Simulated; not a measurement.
**Hg: lattice vibrations and screening**

This session takes Hg and sets out to find the equilibrium cell, tighten the relaxation for response calculations, get the zone-centre modes and read the electric field gradients at the nuclei.

Program: an electronic-structure code. Level of theory: DFT PBE+D3(BJ), scalar-relativistic, plane waves, PAW. These are calculated values, not measurements.

## 1. Starting point

The structure is hexagonal, space group P6/mmm (No. 191). The conventional cell has a = 4.540 Å, b = 4.540 Å, c = 3.870 Å, α = 90.00°, β = 90.00°, γ = 120.00°. Around Hg (site symmetry -6m2) lie 3 Hg at 2.62 Å. Hg (site symmetry 6/mmm) has 12 Hg at 3.26 Å as nearest neighbours.

Coordinates:

```xyz
3
Lattice="4.5400 0.0000 0.0000 -2.2700 3.9318 0.0000 0.0000 0.0000 3.8700" Properties=species:S:1:pos:R:3 pbc="T T T"
Hg    0.0000    2.6212    1.9350
Hg    0.0000    0.0000    0.0000
Hg    2.2700    1.3106    1.9350
```

The structure comes from the Crystallography Open Database.

## 2. A first look at the start

input.yaml reads:

```yaml
crystal:
  lattice:
    - [4.54, 0.0, 0.0]
    - [-2.27, 3.9317553332, 0.0]
    - [0.0, 0.0, 3.87]
  atoms:
    - { symbol: Hg, position: [0.3333333333, 0.6666666667, 0.5] }
    - { symbol: Hg, position: [0.0, 0.0, 0.0] }
    - { symbol: Hg, position: [0.6666666667, 0.3333333333, 0.5] }
basis:
  ecutwfc: 420
kpoints:
  mp_grid: { grid: [6, 6, 6] }
hamiltonian:
  xc: pbe
  dispersion: d3bj
scf:
  occupations: { method: gaussian, width: 0.1 }
output:
  forces: true
  stress: true
  eigenvalues: true
```

On the command line:

```bash
$ dft run input.yaml --threads 1 --pin off --max-ram 2560MiB --backend cpu --events-out ev --progress --plain --runs-dir out
```

Output, cut to the lines that bear on the results:

```text
[...]
SCF converged after 7 iterations
Free energy (F): -41440.743168 eV
[...]
E sigma→0 (E₀):  -41440.739152 eV
Entropy (-TS):   -0.008031 eV (-2.677 meV/atom)
Fermi energy:    15.567654 eV
[...]
--- Forces (eV/Å), atoms counted from 1 ---
  atom   1  Hg    -0.00000000     0.00000000     0.00000000
  atom   2  Hg     0.00000000    -0.00000000     0.00000000
  atom   3  Hg     0.00000000    -0.00000000     0.00000000
[...]
--- Stress (GPa, compression-positive) ---
       13.960764       0.000000       0.000000
       -0.000000      13.960764       0.000000
        0.000000       0.000000       1.341263
  P = ⅓ Tr σ = 9.7543 GPa (97.543 kbar)
--- Band table (eV; the first three rows and the last of 28) ---
[...]
```

Wall time 3 s (1 thread of an x86-64 CPU, shared host); peak memory 0.37 GiB.

The probe gives pressure 9.8 GPa, largest force 0.00 eV/Å, gap on this mesh none (metal). Stress or forces are large, so a loose relaxation on a coarse mesh comes first.

## 3. Coarse relaxation

Edit input.yaml of step 2 so:

```diff
@@ -22 +22,6 @@
   eigenvalues: true
+relax:
+  adjacent_minimum: "off"
+  f_tol: 0.05
+  max_steps: 80
+  cell: { stress_tol: 0.5 }
```

On the command line:

```bash
$ dft run input.yaml --threads 1 --pin off --max-ram 2560MiB --backend cpu --events-out ev --progress --plain --runs-dir out
```

Output:

```text
Warning: RAYON_NUM_THREADS=1 ignored (pool sized by the plan → 1); use --threads N
Engine: dft, x86_64-unknown-linux-gnu
Pseudopotentials: kind: paw
Pseudopotential: Hg, paw, valence charge 20, recommended cutoff 420 eV (normal), Hg.paw
Functional definition: PBE
  parameter kappa = 0.804
  parameter beta = 0.06672455060314922
  exchange = pbe_x(kappa = kappa, mu = beta*pi^2/3)
  correlation = pbe_c(beta = beta)
Crystal: 3 atoms, lattice volume = 69.080 Å³
Basis set: ecut = 420 eV, 1351 PW (Γ), exchange–correlation on 64×64×54 points (8 copies of the dense FFT grid, shifted against one another)
Bands: 36, of which v1, the nominal top of the filled ones, is band 30 counted from 1 (29 counted from 0)
Symmetry: 24 space group operations
Space group: P6/mmm (ITA 191), of the structure as read, at distance tolerance 4.1e-5 Å
k-points: 28 of 216
Non-local potential: Hg, projectors of the file, l = 0: 3, l = 1: 2, l = 2: 2, l = 3: 1
PAW form: soft (Blöchl's): semilocal exchange-correlation on the pseudo side does not see the compensation charge
PAW one-centre angular grid: Hg, 590 points (default); XC on 64 Gauss nodes
Initial density: superposition of atomic densities (neutral atoms: chi_scale 0, normalization atom), corrected by the library's trained network
Initial wavefunctions: pseudopotential atomic-orbital guess
Functional: x = pbe(κ = 0.804, μ = 0.2195149727645171), c = pbe(β = 0.06672455060314922)
SCF iter   1: F=—  HF=-41440.740713 eV  |F-HF|=—  |Δ(HF+E_count)|=         —  Δρ=1.42e-3  dr2=1.82e-3  ethr=1.77e-3  ⟨swp⟩=6.2  Hψ=3694  notcnv=0  defer=2
preconditioner: auto → Kerker (q_TF=auto, 2.665 Å⁻¹)  [metal: Δε(μ)=0.028 eV  Ē_g=11.835 eV  σ=0.100 eV  W_gap=0.16  n_scr=20 (ndim 8)  ℏωp=26.8 eV  f_vac=0.000  D(μ)=1.61/eV (n_scr^D=8)]
SCF iter   2: F=—  HF=-41440.743250 eV  |F-HF|=—  |Δ(HF+E_count)|=   2.54e-3  Δρ=8.21e-4  dr2=6.97e-4  ethr=3.03e-6  ⟨swp⟩=2.4  Hψ=1730  notcnv=0  defer=4
SCF iter   3: F=—  HF=-41440.743190 eV  |F-HF|=—  |Δ(HF+E_count)|=   6.07e-5  Δρ=2.22e-4  dr2=6.67e-5  ethr=1.16e-6  ⟨swp⟩=2.1  Hψ=1232  notcnv=0  defer=4
SCF iter   4: F=—  HF=-41440.743169 eV  |F-HF|=—  |Δ(HF+E_count)|=   2.10e-5  Δρ=8.88e-5  dr2=5.59e-6  ethr=1.11e-7  ⟨swp⟩=2.0  Hψ=1276  notcnv=0  defer=4
SCF iter   5: F=—  HF=-41440.743168 eV  |F-HF|=—  |Δ(HF+E_count)|=   6.15e-7  Δρ=2.27e-5  dr2=6.90e-7  ethr=9.31e-9  ⟨swp⟩=2.4  Hψ=1705  notcnv=0  defer=4
SCF iter   6: F=—  HF=-41440.743168 eV  |F-HF|=—  |Δ(HF+E_count)|=   7.00e-8  Δρ=9.56e-6  dr2=1.28e-7  ethr=1.67e-10  ⟨swp⟩=8.1  Hψ=4252  notcnv=0
SCF iter   7: F=-41440.743168 eV  HF=-41440.743168 eV  |F-HF|=6.32e-9  |Δ(HF+E_count)|=   5.45e-9  Δρ=2.96e-6  dr2=1.43e-8  ethr=1.67e-10  ⟨swp⟩=4.2  Hψ=3263  notcnv=0
SCF 1 converged in 7 iterations: F = -41440.743168 eV  dr2 = 1.43e-8
relax step   1: F+E_penalty+E_count = -41440.74316808 eV  Δ(F+E_penalty+E_count) = +0.000e0 eV  max|allowed force component| = 6.168e-18 eV/Å  Δτ_max = 0.0000 Å  P = +9.754 GPa  Ω = 69.080 Å³  (7 SCF iters, dr2 threshold 1.00e-7 eV, accepted)
Crystal: 3 atoms, lattice volume = 75.948 Å³
Basis set: ecut = 420 eV, 1471 PW (Γ), exchange–correlation on 64×64×54 points (8 copies of the dense FFT grid, shifted against one another)
Initial density: handed on by an earlier stage of this run
Initial wavefunctions: those handed on with the density
iter 1 solved again at ethr=4.80e-5 eV; its pass at ethr=3.10e-3 eV (dr2=2.88e-2 eV) is discarded
SCF iter   1: F=—  HF=-41441.132130 eV  |F-HF|=—  |Δ(HF+E_count)|=         —  Δρ=5.52e-3  dr2=2.94e-2  ethr=4.80e-5  ⟨swp⟩=1.2  Hψ=5256  notcnv=0
preconditioner: auto → Kerker (q_TF=auto, 2.623 Å⁻¹)  [metal: Δε(μ)=0.027 eV  Ē_g=11.203 eV  σ=0.100 eV  W_gap=0.15  n_scr=20 (ndim 8)  ℏωp=25.6 eV  f_vac=0.002  D(μ)=2.79/eV (n_scr^D=20)]
SCF iter   2: F=—  HF=-41441.126737 eV  |F-HF|=—  |Δ(HF+E_count)|=   5.39e-3  Δρ=3.06e-3  dr2=9.28e-3  ethr=4.80e-5  ⟨swp⟩=1.0  Hψ=1023  notcnv=0
SCF iter   3: F=—  HF=-41441.124748 eV  |F-HF|=—  |Δ(HF+E_count)|=   1.99e-3  Δρ=7.92e-4  dr2=4.99e-4  ethr=1.55e-5  ⟨swp⟩=2.0  Hψ=1408  notcnv=0
SCF iter   4: F=—  HF=-41441.124904 eV  |F-HF|=—  |Δ(HF+E_count)|=   1.56e-4  Δρ=2.13e-4  dr2=3.41e-5  ethr=8.32e-7  ⟨swp⟩=2.0  Hψ=1416  notcnv=0
SCF iter   5: F=—  HF=-41441.124939 eV  |F-HF|=—  |Δ(HF+E_count)|=   3.51e-5  Δρ=7.42e-5  dr2=5.51e-6  ethr=5.68e-8  ⟨swp⟩=2.0  Hψ=1512  notcnv=0
SCF iter   6: F=—  HF=-41441.124941 eV  |F-HF|=—  |Δ(HF+E_count)|=   2.28e-6  Δρ=2.15e-5  dr2=4.80e-7  ethr=9.18e-9  ⟨swp⟩=2.0  Hψ=1512  notcnv=0
SCF iter   7: F=-41441.124941 eV  HF=-41441.124941 eV  |F-HF|=1.04e-8  |Δ(HF+E_count)|=   1.29e-7  Δρ=5.05e-6  dr2=3.84e-8  ethr=5.00e-10  ⟨swp⟩=5.0  Hψ=3920  notcnv=0
SCF 2 converged in 7 iterations: F = -41441.124941 eV  dr2 = 3.84e-8
relax step   2: F+E_penalty+E_count = -41441.12494136 eV  Δ(F+E_penalty+E_count) = -3.818e-1 eV  max|allowed force component| = 1.079e-16 eV/Å  Δτ_max = 0.0000 Å  P = +3.344 GPa  Ω = 75.948 Å³  energy of the carried Pulay correction = -2.534e-3 eV  (7 SCF iters, dr2 threshold 3.00e-7 eV, accepted)
Crystal: 3 atoms, lattice volume = 79.108 Å³
Basis set: ecut = 420 eV, 1567 PW (Γ), exchange–correlation on 64×64×54 points (8 copies of the dense FFT grid, shifted against one another)
iter 1 solved again at ethr=2.00e-5 eV; its pass at ethr=3.10e-3 eV (dr2=1.20e-2 eV) is discarded
SCF iter   1: F=—  HF=-41441.281160 eV  |F-HF|=—  |Δ(HF+E_count)|=         —  Δρ=3.29e-3  dr2=1.21e-2  ethr=2.00e-5  ⟨swp⟩=1.6  Hψ=5113  notcnv=0
preconditioner: auto → Resta (q_TF=auto, 2.605 Å⁻¹)  ε∞=6.3  [insulator: Δε(μ)=0.185 eV  Ē_g=10.925 eV  σ=0.100 eV  W_gap=0.53  n_scr=26 (ndim 8)  ℏωp=25.0 eV  f_vac=0.004  D(μ)=1.35/eV (n_scr^D=8)  ε∞_Penn≈6.3]
SCF iter   2: F=—  HF=-41441.278655 eV  |F-HF|=—  |Δ(HF+E_count)|=   2.50e-3  Δρ=1.65e-3  dr2=3.05e-3  ethr=2.00e-5  ⟨swp⟩=1.6  Hψ=1310  notcnv=0
SCF iter   3: F=—  HF=-41441.277945 eV  |F-HF|=—  |Δ(HF+E_count)|=   7.11e-4  Δρ=4.08e-4  dr2=1.53e-4  ethr=5.09e-6  ⟨swp⟩=2.1  Hψ=1489  notcnv=0
SCF iter   4: F=—  HF=-41441.277962 eV  |F-HF|=—  |Δ(HF+E_count)|=   1.70e-5  Δρ=9.43e-5  dr2=6.58e-6  ethr=2.55e-7  ⟨swp⟩=2.4  Hψ=1459  notcnv=0
SCF iter   5: F=—  HF=-41441.277965 eV  |F-HF|=—  |Δ(HF+E_count)|=   3.13e-6  Δρ=2.44e-5  dr2=4.83e-7  ethr=1.10e-8  ⟨swp⟩=2.0  Hψ=1513  notcnv=0
SCF iter   6: F=-41441.277965 eV  HF=-41441.277965 eV  |F-HF|=5.59e-9  |Δ(HF+E_count)|=   2.26e-7  Δρ=5.97e-6  dr2=3.03e-8  ethr=5.00e-10  ⟨swp⟩=5.5  Hψ=3966  notcnv=0
SCF 3 converged in 6 iterations: F = -41441.277965 eV  dr2 = 3.03e-8
relax step   3: F+E_penalty+E_count = -41441.27796514 eV  Δ(F+E_penalty+E_count) = -1.530e-1 eV  max|allowed force component| = 9.252e-17 eV/Å  Δτ_max = 0.0000 Å  P = +1.286 GPa  Ω = 79.108 Å³  energy of the carried Pulay correction = -3.684e-3 eV  (6 SCF iters, dr2 threshold 3.00e-7 eV, accepted)
[... 11 lines left out ...]
relax step   4: F+E_penalty+E_count = -41441.38641338 eV  Δ(F+E_penalty+E_count) = -1.084e-1 eV  max|allowed force component| = 2.467e-17 eV/Å  Δτ_max = 0.0000 Å  P = -0.346 GPa  Ω = 80.147 Å³  energy of the carried Pulay correction = -4.147e-3 eV  (6 SCF iters, dr2 threshold 3.00e-7 eV, accepted)
[... 9 lines left out ...]
relax step   5: F+E_penalty+E_count = -41441.43989225 eV  Δ(F+E_penalty+E_count) = -5.348e-2 eV  max|allowed force component| = 4.318e-17 eV/Å  Δτ_max = 0.0000 Å  P = -0.827 GPa  Ω = 78.744 Å³  energy of the carried Pulay correction = -3.790e-3 eV  (5 SCF iters, dr2 threshold 3.00e-7 eV, accepted)
[... 10 lines left out ...]
relax step   6: F+E_penalty+E_count = -41441.48209741 eV  Δ(F+E_penalty+E_count) = -4.221e-2 eV  max|allowed force component| = 1.511e-16 eV/Å  Δτ_max = 0.0000 Å  P = -0.551 GPa  Ω = 75.895 Å³  energy of the carried Pulay correction = -2.918e-3 eV  (5 SCF iters, dr2 threshold 3.00e-7 eV, accepted)
[... 10 lines left out ...]
relax step   7: F+E_penalty+E_count = -41441.48706846 eV  Δ(F+E_penalty+E_count) = -4.971e-3 eV  max|allowed force component| = 7.170e-17 eV/Å  Δτ_max = 0.0000 Å  P = +0.049 GPa  Ω = 74.217 Å³  energy of the carried Pulay correction = -2.359e-3 eV  (5 SCF iters, dr2 threshold 3.00e-7 eV, accepted)
[... 10 lines left out ...]
relax step   8: F+E_penalty+E_count = -41441.52350193 eV  Δ(F+E_penalty+E_count) = -3.643e-2 eV  max|allowed force component| = 7.170e-17 eV/Å  Δτ_max = 0.0000 Å  P = +1.095 GPa  Ω = 74.217 Å³  stress off target by 1.60e0 GPa  SCF on the basis re-selected at this cell (its energy is not comparable with the rows above)  (5 SCF iters)
[... 12 lines left out ...]
relax step   9: F+E_penalty+E_count = -41441.54031948 eV  Δ(F+E_penalty+E_count) = -1.682e-2 eV  max|allowed force component| = 1.156e-17 eV/Å  Δτ_max = 0.0000 Å  P = -0.011 GPa  Ω = 76.841 Å³  energy of the carried Pulay correction = -8.599e-4 eV  (6 SCF iters, dr2 threshold 3.00e-7 eV, accepted)
iter 1 solved again at ethr=1.06e-8 eV; its pass at ethr=3.10e-3 eV (dr2=6.35e-6 eV) is discarded
SCF iter   1: F=—  HF=-41441.540117 eV  |F-HF|=—  |Δ(HF+E_count)|=         —  Δρ=3.92e-4  dr2=3.59e-6  ethr=1.06e-8  ⟨swp⟩=3.8  Hψ=6277  notcnv=0
preconditioner: auto → Kerker (q_TF=auto, 2.618 Å⁻¹)  [metal: Δε(μ)=0.077 eV  Ē_g=10.958 eV  σ=0.100 eV  W_gap=0.38  n_scr=26 (ndim 8)  ℏωp=25.4 eV  f_vac=0.000  D(μ)=0.74/eV (n_scr^D=0)]
SCF iter   2: F=—  HF=-41441.540819 eV  |F-HF|=—  |Δ(HF+E_count)|=   7.02e-4  Δρ=2.00e-4  dr2=9.27e-7  ethr=5.98e-9  ⟨swp⟩=2.0  Hψ=1265  notcnv=0
SCF iter   3: F=—  HF=-41441.541066 eV  |F-HF|=—  |Δ(HF+E_count)|=   2.47e-4  Δρ=6.11e-6  dr2=1.04e-8  ethr=1.54e-9  ⟨swp⟩=2.0  Hψ=1514  notcnv=0
SCF iter   4: F=-41441.541066 eV  HF=-41441.541066 eV  |F-HF|=2.38e-9  |Δ(HF+E_count)|=   1.29e-7  Δρ=1.39e-6  dr2=2.76e-9  ethr=5.00e-12  ⟨swp⟩=5.5  Hψ=3847  notcnv=0
SCF 10 converged in 4 iterations: F = -41441.541066 eV  dr2 = 2.76e-9
relax step  10: F+E_penalty+E_count = -41441.54106609 eV  Δ(F+E_penalty+E_count) = -7.466e-4 eV  max|allowed force component| = 1.156e-17 eV/Å  Δτ_max = 0.0000 Å  P = -0.020 GPa  Ω = 76.841 Å³  stress off target by 4.37e-1 GPa  SCF on the basis re-selected at this cell (its energy is not comparable with the rows above)  (4 SCF iters)
basis re-selected at this cell: Δ(F+E_penalty+E_count) = -7.466e-4 eV, ΔP = -0.008 GPa vs the last step (what re-selecting the basis moved, of the pressure what is left beyond the Pulay correction that the steps carried, after the strain that the cell walked since its last selection, with what the two solves' SCF thresholds leave and, on support functions, any second-order correction that the steps lacked; it is no measure of the basis error at this ecutwfc). This SCF's stress stands 4.37e-1 GPa from its target on what of the cell is left free (relax.cell.stress_tol is 5.00e-1 GPa) and its largest allowed force component is 1.16e-17 eV/Å (relax.f_tol is 5.00e-2 eV/Å): within both
SCF converged after 4 iterations
Free energy (F): -41441.541066 eV
Harris-Foulkes:  -41441.541066 eV  (|F-HF|=2.38e-9)
Internal energy: -41441.537360 eV  (E = F + TS)
E sigma→0 (E₀):  -41441.539213 eV
Entropy (-TS):   -0.003706 eV (-1.235 meV/atom)
Fermi energy:    13.109599 eV
--- Per-component energies (eV) ---
  E_band       = -1241.050817
  E_kinetic    = 1814.564708
  E_local      = -7890.930232  (includes V_loc(G=0)·N_el)
  E_nonlocal   = 217.330343
  E_hartree    = 3368.038672
  E_xc         = -662.189646
  E_vxc        = -787.910775  (∫ρ·V_xc dr)
  E_paw        = -29835.576223  (= ΣΔE_a)
  E_vpaw       = -1330.186030  (= ΣTr[D̂ρ^β])
  E_aug_tail   = 0.002804  (compensation charges beyond the density's cutoff)
  E_ewald      = -8451.548883
  E_disp       = -1.228902  (pairwise vdW)
  E_smearing   = -0.003706  (= −TS)
  E_closure    = -0.000000  (closes the sum)
  Σ components = -41441.541066   (vs F -41441.541066, Δ=0.00e0)
--- Forces (eV/Å), atoms counted from 1 ---
  atom   1  Hg    -0.00000000     0.00000000    -0.00000000
  atom   2  Hg    -0.00000000    -0.00000000     0.00000000
  atom   3  Hg    -0.00000000    -0.00000000     0.00000000
  max |Σ_I F_I| component: 1.39e-17 eV/Å
--- Stress (GPa, compression-positive) ---
        0.189191      -0.000000       0.000000
       -0.000000       0.189191       0.000000
        0.000000       0.000000      -0.436924
  P = ⅓ Tr σ = -0.0195 GPa (-0.195 kbar)
--- Band table (eV; the first three rows and the last of 28) ---
  k-point 0: bands = ["-101.3534", "-101.3523", "-101.1962", "-49.8100", "-49.8100", "-49.7877", "-49.7877", "-49.7852", "-49.7817", "-49.6415", "-49.6415", "-49.6320", "4.8635", "5.5872", "6.0173", "6.2241", "6.4773", "6.4773", "6.6464", "6.6464", "6.7661", "6.7661", "6.9796", "6.9796", "7.0758", "7.0758", "7.5552", "7.5552", "11.9532", "12.3200", "15.0694", "15.0694", "15.1268", "15.1268", "21.9567", "26.8941"]
  k-point 1: bands = ["-101.3532", "-101.3521", "-101.1961", "-49.8094", "-49.8094", "-49.7931", "-49.7895", "-49.7870", "-49.7870", "-49.6409", "-49.6409", "-49.6399", "5.3257", "5.9560", "6.3956", "6.3956", "6.4485", "6.4944", "6.4944", "6.5448", "6.5646", "6.5646", "7.0135", "7.0135", "7.1358", "7.1358", "7.4650", "7.4650", "12.1592", "12.6174", "15.5611", "15.5611", "15.7291", "15.7291", "18.9161", "25.6329"]
  k-point 2: bands = ["-101.3529", "-101.3517", "-101.1957", "-49.8089", "-49.8082", "-49.8082", "-49.8052", "-49.7858", "-49.7858", "-49.6557", "-49.6398", "-49.6398", "6.0062", "6.0189", "6.0189", "6.2024", "6.2024", "6.5907", "6.5907", "6.8057", "6.8057", "6.8792", "7.2654", "7.2654", "7.3745", "7.4098", "7.4098", "7.8242", "12.6280", "13.7510", "15.4048", "16.7098", "16.7098", "17.2708", "17.2708", "20.5630"]
  k-point 27: bands = ["-101.3521", "-101.3521", "-101.1955", "-49.8149", "-49.8149", "-49.8095", "-49.7964", "-49.7964", "-49.7834", "-49.6635", "-49.6392", "-49.6392", "5.7523", "6.1289", "6.2185", "6.2185", "6.3038", "6.3038", "6.5115", "6.5115", "6.8300", "6.9973", "6.9973", "7.5050", "7.6607", "7.7235", "7.7235", "12.2688", "12.2688", "12.7082", "12.8762", "13.8210", "13.8210", "19.9731", "21.0435", "21.0435"]
--- Relaxed structure (8 steps of the walk, 8 accepted, 2 SCFs on fresh bases) ---
  F+E_penalty+E_count = -41441.54106609 eV   max|allowed force component| = 1.156e-17 eV/Å   (the final SCF, on the basis selected at the relaxed cell)
  cell:  # Å, volume = 76.8407 Å³
    - [5.352606698694448, 6.810244329209955e-33, -1.1365205660220005e-33]
    - [-2.676303349347224, 4.63549337753615, -2.107684852694356e-33]
    - [-9.687961653072052e-34, -2.633914574428964e-33, 3.0969184712743987]
  atoms:
    - { symbol: Hg, position: [0.33333333333333326, 0.6666666666666665, 0.49999999999999994] }
    - { symbol: Hg, position: [1.434490538567427e-34, 1.3606658979805366e-34, 1.6472184286297693e-83] }
    - { symbol: Hg, position: [0.6666666666666665, 0.33333333333333326, 0.49999999999999994] }
```

It took 20 s on 1 thread of an x86-64 CPU, shared host; peak memory 0.4 GiB.

Step by step:

| step | energy from step 1 (eV/cell) | largest force component (eV/Å) | pressure (GPa) | volume (Å³) |
| --- | --- | --- | --- | --- |
| 1 | 0.0000 | 0.0000 | 9.75 | 69.08 |
| 2 | -0.3818 | 0.0000 | 3.34 | 75.95 |
| 3 | -0.5348 | 0.0000 | 1.29 | 79.11 |
| 4 | -0.6432 | 0.0000 | -0.35 | 80.15 |
| 5 | -0.6967 | 0.0000 | -0.83 | 78.74 |
| 6 | -0.7389 | 0.0000 | -0.55 | 75.89 |
| 7 | -0.7439 | 0.0000 | 0.05 | 74.22 |
| 8 | -0.7803 | 0.0000 | 1.10 | 74.22 |
| 9 | -0.7972 | 0.0000 | -0.01 | 76.84 |
| 10 | -0.7979 | 0.0000 | -0.02 | 76.84 |

Step 1 is the start. Steps 8, 10 each repeat the geometry before them on a plane-wave basis chosen anew, so the energy can jump there without any move.

|  | before | after | change |
| --- | --- | --- | --- |
| a (Å) | 4.540 | 5.353 | +17.9 % |
| b (Å) | 4.540 | 5.353 | +17.9 % |
| c (Å) | 3.870 | 3.097 | -20.0 % |
| volume (Å³/atom) | 23.03 | 25.61 | +11.2 % |
| shortest distance (Å) | 2.621 | 3.090 | +17.9 % |
| space group (0.01 Å) | P6/mmm | P6/mmm | same |

The run keeps the 24 symmetry operations of the start, so it could not have lowered the symmetry.

## 4. Relaxing cell and atoms

Edit input.yaml of step 3 so:

```diff
@@ -2,5 +2,5 @@
   lattice:
-    - [4.54, 0.0, 0.0]
-    - [-2.27, 3.9317553332, 0.0]
-    - [0.0, 0.0, 3.87]
+    - [5.3526066987, 0.0, 0.0]
+    - [-2.6763033493, 4.6354933775, 0.0]
+    - [0.0, 0.0, 3.0969184713]
   atoms:
@@ -12,3 +12,3 @@
 kpoints:
-  mp_grid: { grid: [6, 6, 6] }
+  mp_grid: { grid: [9, 9, 14] }
 hamiltonian:
@@ -24,4 +24,4 @@
   adjacent_minimum: "off"
-  f_tol: 0.05
+  f_tol: 0.005
   max_steps: 80
-  cell: { stress_tol: 0.5 }
+  cell: { stress_tol: 0.05 }
```

On the command line:

```bash
$ dft run input.yaml --threads 1 --pin off --max-ram 2560MiB --backend cpu --events-out ev --progress --plain --runs-dir out
```

Output, cut to the lines that bear on the results:

```text
Warning: RAYON_NUM_THREADS=1 ignored (pool sized by the plan → 1); use --threads N
[...]
Pseudopotentials: kind: paw
Pseudopotential: Hg, paw, valence charge 20, recommended cutoff 420 eV (normal), Hg.paw
Functional definition: PBE
[...]
Crystal: 3 atoms, lattice volume = 76.841 Å³
Basis set: ecut = 420 eV, 1505 PW (Γ), exchange–correlation on 72×72×48 points (8 copies of the dense FFT grid, shifted against one another)
Bands: 36, of which v1, the nominal top of the filled ones, is band 30 counted from 1 (29 counted from 0)
Symmetry: 24 space group operations
Space group: P6/mmm (ITA 191), of the structure as read, at distance tolerance 4.3e-5 Å
k-points: 96 of 1134
[...]
SCF iter   1: F=—  HF=-41441.519252 eV  |F-HF|=—  |Δ(HF+E_count)|=         —  Δρ=1.53e-3  dr2=1.94e-3  ethr=1.77e-3  ⟨swp⟩=5.9  Hψ=12441  notcnv=0  defer=10
[...]
  atom   2  Hg     0.00000000    -0.00000000     0.00000000
  atom   3  Hg     0.00000000     0.00000000     0.00000000
[...]
--- Stress (GPa, compression-positive) ---
        0.018655       0.000000       0.000000
        0.000000       0.018655       0.000000
        0.000000       0.000000       0.035609
  P = ⅓ Tr σ = 0.0243 GPa (0.243 kbar)
--- Band table (eV; the first three rows and the last of 96) ---
[...]
--- Relaxed structure (3 steps of the walk, 3 accepted, 1 SCFs on fresh bases) ---
  F+E_penalty+E_count = -41441.52299544 eV   max|allowed force component| = 1.850e-17 eV/Å   (the final SCF, on the basis selected at the relaxed cell)
  cell:  # Å, volume = 77.1141 Å³
    - [5.326137923064115, -2.8724669757328327e-11, 0.0]
    - [-2.6630689615071814, 4.612570745447575, 0.0]
    - [0.0, 0.0, 3.1389071806527262]
  atoms:
    - { symbol: Hg, position: [0.33333333333333326, 0.6666666666666664, 0.4999999999999999] }
    - { symbol: Hg, position: [1.1947333902977202e-34, -6.924577340260321e-36, 0.0] }
    - { symbol: Hg, position: [0.6666666666666665, 0.3333333333333332, 0.4999999999999999] }
```

Wall time 32 s (1 thread of an x86-64 CPU, shared host); peak memory 0.49 GiB.

The steps of the relaxation:

| step | energy from step 1 (eV/cell) | largest force component (eV/Å) | pressure (GPa) | volume (Å³) |
| --- | --- | --- | --- | --- |
| 1 | 0.0000 | 0.0000 | 0.15 | 76.84 |
| 2 | -0.0016 | 0.0000 | 0.04 | 77.13 |
| 3 | -0.0023 | 0.0000 | 0.03 | 77.11 |
| 4 | -0.0024 | 0.0000 | 0.02 | 77.11 |

Step 1 is the start. Step 4 repeats the geometry before it on a plane-wave basis chosen anew for that cell, so its energy need not be comparable with the rows above.

|  | before | after | change |
| --- | --- | --- | --- |
| a (Å) | 5.353 | 5.326 | -0.5 % |
| b (Å) | 5.353 | 5.326 | -0.5 % |
| c (Å) | 3.097 | 3.139 | +1.4 % |
| volume (Å³/atom) | 25.61 | 25.70 | +0.4 % |
| shortest distance (Å) | 3.090 | 3.075 | -0.5 % |
| space group (0.01 Å) | P6/mmm | P6/mmm | same |

Forces and stress were held to the start's 24 operations: a distortion of lower symmetry was not tested.

(Continued in part 2 of 2.)

Hardware for the timed run behind this: one thread of Arm Neoverse V2. The machine was shared, and the program was a development build.
